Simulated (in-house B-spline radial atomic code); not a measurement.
# Ds⁹⁸⁺: ionisation energy by several methods

Wanted: one ionisation energy, Ds⁹⁸⁺ to configuration [Ne] 3s1, up the ladder of functionals.

Method: scalar-relativistic (X2C), several functionals, spin-polarised; spherical all-electron atom at the radial basis limit. Code: in-house B-spline radial atomic code version 1.

## Step 1: Starting point

- element: darmstadtium (Z = 110)
- charge: +98
- electrons: 12
- configuration: [Ne] 3s2
- nucleus: Fermi, rms radius 6.052 fm

Outer shells as boxes (Hund's rule):

[Ne] 3s2
```
[Ne] core
3s [↑↓]
```

Where spins are not typed, each open shell is filled with up spins first.

## Step 2: TPSSh, a global hybrid

The run's settings:

```ini
Z = 110
electrons = 12.0
configuration = [Ne] 3s2
hamiltonian = x2c
method = tpssh
spin_polarised = True
nucleus = fermi
rms_radius = 6.0522139476378785
mass_number = 282
atomic_mass = 282.166174
speed_of_light = 137.035999084
```

Main fields of the result record, rounded:

```text
status: converged
scf [iteration, energy, orbital gradient]:
  - [1, -29344.968188, 0.184]
  - [2, -29344.9731129, 0.00117]
  - [3, -29344.973113, 0.00058]
  - [4, -29344.973113, 0.000288]
  - [5, -29344.973113, 2.74e-05]
  - [6, -29344.973113, 1.72e-05]
  - [7, -29344.9731131, 2.54e-06]
  - [8, -29344.9731131, 1.07e-06]
energy [hartree]: {"total": -29344.973113, "kinetic": 45813.5490881, "nuclear": -76589.1227833, "coulomb": 1718.70250789, "exact_exchange": -28.0283539643, "xc": -260.073571698}
orbitals [hartree, bohr; up spins, the down spins are equal]:
  - ["name", "occ", "eps", "<r>", "<r^2>", "<1/r>", "r_max"]
  - ["1s up", 1.0, -7104.4172, 0.0090986, 0.00012553, 221.4, 0.0043824]
  - ["2s up", 1.0, -1744.3291, 0.040927, 0.0020619, 55.808, 0.035059]
  - ["2p up", 3.0, -1439.0584, 0.040697, 0.0020522, 32.419, 0.031096]
  - ["3s up", 1.0, -702.10315, 0.10347, 0.012409, 20.242, 0.098754]
sum_r [bohr^k]: {"-1": 789.4165, "1": 0.5511744, "2": 0.04150654}
radius_at_0.001 [bohr]: 0.3295
radius_enclosing [bohr]: {"0.5": 0.03645, "0.9": 0.09845, "0.99": 0.1635}
slater [hartree]:
  F0(2p up,2p up): 22.466
  F2(2p up,2p up): 10.318
  F0(2p up,2p down): 22.466
  F2(2p up,2p down): 10.318
  F0(2p up,3s up): 11.437
  G1(2p up,3s up): 1.2884
  F0(2p up,3s down): 11.437
  F0(2p down,2p down): 22.466
  F2(2p down,2p down): 10.318
  F0(2p down,3s up): 11.437
  F0(2p down,3s down): 11.437
  G1(2p down,3s down): 1.2884
  F0(3s up,3s up): 8.733
  F0(3s up,3s down): 8.733
  F0(3s down,3s down): 8.733
ionisation_energy [hartree]: 705.255477
```

It took 0.31 s on 1 thread, shared host.

The run also solves the next ion with the same method; the record keeps the difference, ionisation_energy. radius_at_0.001 is where the density falls to 0.001 electrons per bohr³. Meta-GGA runs start from a PBE run whose iterations are not counted.

Radial density 4πr²n(r) and radial functions P(r) = rR(r):

| r (bohr) | 4πr²n | 2p down | 3s down |
| --- | --- | --- | --- |
| 0.000779 | 86.42 | 0.0986 | 1.4008 |
| 0.00108 | 110.4 | 0.1484 | 1.5673 |
| 0.00149 | 136.4 | 0.2231 | 1.7157 |
| 0.00205 | 162.2 | 0.3359 | 1.8246 |
| 0.00284 | 184.0 | 0.5109 | 1.8610 |
| 0.00392 | 194.7 | 0.7708 | 1.7729 |
| 0.00542 | 188.8 | 1.1540 | 1.4982 |
| 0.00748 | 165.9 | 1.6909 | 0.9795 |
| 0.0103 | 137.4 | 2.3952 | 0.1963 |
| 0.0143 | 126.2 | 3.2578 | -0.8127 |
| 0.0197 | 150.0 | 4.0969 | -1.7502 |
| 0.0273 | 187.3 | 4.6619 | -2.1776 |
| 0.0377 | 179.0 | 4.5760 | -1.5323 |
| 0.0521 | 111.3 | 3.6621 | 0.3161 |
| 0.0719 | 51.59 | 2.2103 | 2.5096 |
| 0.0994 | 30.31 | 0.8963 | 3.4844 |
| 0.137 | 13.42 | 0.2134 | 2.5592 |
| 0.190 | 1.893 | 0.0229 | 0.9720 |
| 0.262 | 0.05717 | 0.0009 | 0.1691 |
| 0.362 | 0.0002034 | 0.0000 | 0.0101 |

On the record's full grid the radial density has clear maxima near r = 0.0039, 0.032 bohr.

X-ray form factor of the spherical density:

```csv
sinθ/λ (1/Å),f (electrons)
0,12.000
0.1,11.997
0.2,11.988
0.3,11.973
0.4,11.951
0.6,11.891
0.8,11.808
1,11.703
1.4,11.432
1.8,11.093
2.5,10.381
4,8.679
6,6.706
```

## Step 3: SCAN, a meta-GGA

Changes to the settings of step 2:

```diff
@@ -4,3 +4,3 @@
 hamiltonian = x2c
-method = tpssh
+method = scan,scan
 spin_polarised = True
```

Main fields:

```text
status: converged
iterations: 6
energy [hartree]: {"total": -29344.7098369, "kinetic": 45810.2451082, "nuclear": -76585.8439605, "coulomb": 1718.73204581, "xc": -287.843030371}
orbitals [hartree, bohr; up spins, the down spins are equal]:
  - ["name", "occ", "eps", "<r>"]
  - ["1s up", 1.0, -7103.1556, 0.009101]
  - ["2s up", 1.0, -1744.5045, 0.040923]
  - ["2p up", 3.0, -1439.116, 0.040692]
  - ["3s up", 1.0, -701.88857, 0.10349]
sum_r [bohr^k]: {"-1": 789.3645, "1": 0.5511876, "2": 0.04151178}
ionisation_energy [hartree]: 704.944114
```

It took 0.18 s on 1 thread, shared host.

## Step 4: PBE0, a global hybrid

Changes to the settings of step 3:

```diff
@@ -4,3 +4,3 @@
 hamiltonian = x2c
-method = scan,scan
+method = pbe0
 spin_polarised = True
```

Main fields:

```text
status: converged
iterations: 7
energy [hartree]: {"total": -29344.8198287, "kinetic": 45816.8285771, "nuclear": -76592.372356, "coulomb": 1718.67853836, "exact_exchange": -70.0720937348, "xc": -217.882494384}
orbitals [hartree, bohr; up spins, the down spins are equal]:
  - ["name", "occ", "eps", "<r>"]
  - ["1s up", 1.0, -7109.0352, 0.009098]
  - ["2s up", 1.0, -1746.0611, 0.040923]
  - ["2p up", 3.0, -1440.3747, 0.040697]
  - ["3s up", 1.0, -702.59023, 0.10348]
sum_r [bohr^k]: {"-1": 789.4668, "1": 0.5511792, "2": 0.04150754}
ionisation_energy [hartree]: 705.37407
```

It took 0.18 s on 1 thread, shared host.

## Step 5: M06-2X, a global hybrid

Changes to the settings of step 4:

```diff
@@ -4,3 +4,3 @@
 hamiltonian = x2c
-method = pbe0
+method = m062x
 spin_polarised = True
```

Main fields:

```text
status: converged
iterations: 18
energy [hartree]: {"total": -29346.4978692, "kinetic": 45814.4689534, "nuclear": -76590.0927645, "coulomb": 1718.76991397, "exact_exchange": -151.359086746, "xc": -138.284885304}
orbitals [hartree, bohr; up spins, the down spins are equal]:
  - ["name", "occ", "eps", "<r>"]
  - ["1s up", 1.0, -7122.0953, 0.0090955]
  - ["2s up", 1.0, -1749.3592, 0.040911]
  - ["2p up", 3.0, -1442.9568, 0.04068]
  - ["3s up", 1.0, -703.05392, 0.10356]
sum_r [bohr^k]: {"-1": 789.4266, "1": 0.5512077, "2": 0.04152243}
ionisation_energy [hartree]: 705.17981
```

Wall time 0.63 s (1 thread, shared host).

## Step 6: LDA (PW92)

Changes to the settings of step 5:

```diff
@@ -4,3 +4,3 @@
 hamiltonian = x2c
-method = m062x
+method = lda,pw
 spin_polarised = True
```

Main fields:

```text
status: converged
iterations: 7
energy [hartree]: {"total": -29321.1988802, "kinetic": 45745.8524953, "nuclear": -76520.7307007, "coulomb": 1717.79299731, "xc": -264.113672058}
orbitals [hartree, bohr; up spins, the down spins are equal]:
  - ["name", "occ", "eps", "<r>"]
  - ["1s up", 1.0, -7091.3931, 0.0091103]
  - ["2s up", 1.0, -1740.6579, 0.040972]
  - ["2p up", 3.0, -1437.3151, 0.040709]
  - ["3s up", 1.0, -701.47337, 0.10348]
sum_r [bohr^k]: {"-1": 788.5976, "1": 0.5513858, "2": 0.04153333}
ionisation_energy [hartree]: 705.063192
```

It took 0.1 s on 1 thread, shared host.

## Step 7: B3LYP, a global hybrid

Changes to the settings of step 6:

```diff
@@ -4,3 +4,3 @@
 hamiltonian = x2c
-method = lda,pw
+method = b3lyp
 spin_polarised = True
```

Main fields:

```text
status: converged
iterations: 7
energy [hartree]: {"total": -29344.7357345, "kinetic": 45815.9292344, "nuclear": -76591.4755269, "coulomb": 1718.67524986, "exact_exchange": -56.0559919412, "xc": -231.808699936}
orbitals [hartree, bohr; up spins, the down spins are equal]:
  - ["name", "occ", "eps", "<r>"]
  - ["1s up", 1.0, -7106.6873, 0.009099]
  - ["2s up", 1.0, -1745.242, 0.040928]
  - ["2p up", 3.0, -1439.8902, 0.040697]
  - ["3s up", 1.0, -702.48245, 0.10347]
sum_r [bohr^k]: {"-1": 789.455, "1": 0.5511705, "2": 0.04150496}
ionisation_energy [hartree]: 705.359865
```

Wall time 0.17 s (1 thread, shared host).

## Step 8: r2SCAN, a meta-GGA

Changes to the settings of step 7:

```diff
@@ -4,3 +4,3 @@
 hamiltonian = x2c
-method = b3lyp
+method = r2scan
 spin_polarised = True
```

Main fields:

```text
status: converged
iterations: 6
energy [hartree]: {"total": -29343.9797448, "kinetic": 45809.4731134, "nuclear": -76585.0158256, "coulomb": 1718.67090467, "xc": -287.107937185}
orbitals [hartree, bohr; up spins, the down spins are equal]:
  - ["name", "occ", "eps", "<r>"]
  - ["1s up", 1.0, -7103.0131, 0.0091007]
  - ["2s up", 1.0, -1744.3919, 0.040924]
  - ["2p up", 3.0, -1439.0186, 0.040694]
  - ["3s up", 1.0, -701.82748, 0.1035]
sum_r [bohr^k]: {"-1": 789.3595, "1": 0.5512166, "2": 0.04151712}
ionisation_energy [hartree]: 704.885338
```

Run time: 0.28 s. Hardware: 1 thread, shared host.

## Step 9: Results

| method | rung | total energy (hartree) | ΔSCF (eV) | −ε highest (eV) | ΔSCF less tabulated (eV) |
| --- | --- | --- | --- | --- | --- |
| LDA (PW92) | LDA | -29321.1989 | 19185.7 | 19088.1 (3s up) | +85.7 |
| SCAN | meta-GGA | -29344.7098 | 19182.5 | 19099.4 (3s up) | +82.5 |
| r2SCAN | meta-GGA | -29343.9797 | 19180.9 | 19097.7 (3s up) | +80.9 |
| TPSSh | global hybrid | -29344.9731 | 19191.0 | 19105.2 (3s up) | +91.0 |
| PBE0 | global hybrid | -29344.8198 | 19194.2 | 19118.5 (3s up) | +94.2 |
| M06-2X | global hybrid | -29346.4979 | 19188.9 | 19131.1 (3s up) | +88.9 |
| B3LYP | global hybrid | -29344.7357 | 19193.8 | 19115.5 (3s up) | +93.8 |

Tables give 19100 ± 500 eV (tabulated theoretical; NIST Atomic Spectra Database) for the ionisation energy. r2SCAN misses by +80.9 eV, the least, and PBE0 by +94.2 eV (0.49 %), the most. Mean absolute error by rung (exchange-only levels left out): LDA 85.75 eV, meta-GGA 81.71 eV, global hybrid 91.98 eV. The table's own uncertainty is as large as these misses, so the order means little. All methods miss on the same side by much the same amount, which points to something that they share. Relativistic terms that these runs lack can be as large as the gaps between close methods, so the nearest may be so by luck. Spin-orbit coupling is left out.

Cost against accuracy (CPU time on one thread of a shared host; * marks runs that also wrote radial tables):

| method | CPU time | miss (eV) |
| --- | --- | --- |
| LDA (PW92) | 0.1 s | +85.7 |
| B3LYP | 0.17 s | +93.8 |
| SCAN* | 0.18 s | +82.5 |
| PBE0* | 0.18 s | +94.2 |
| r2SCAN | 0.28 s | +80.9 |
| TPSSh* | 0.31 s | +91.0 |
| M06-2X | 0.63 s | +88.9 |
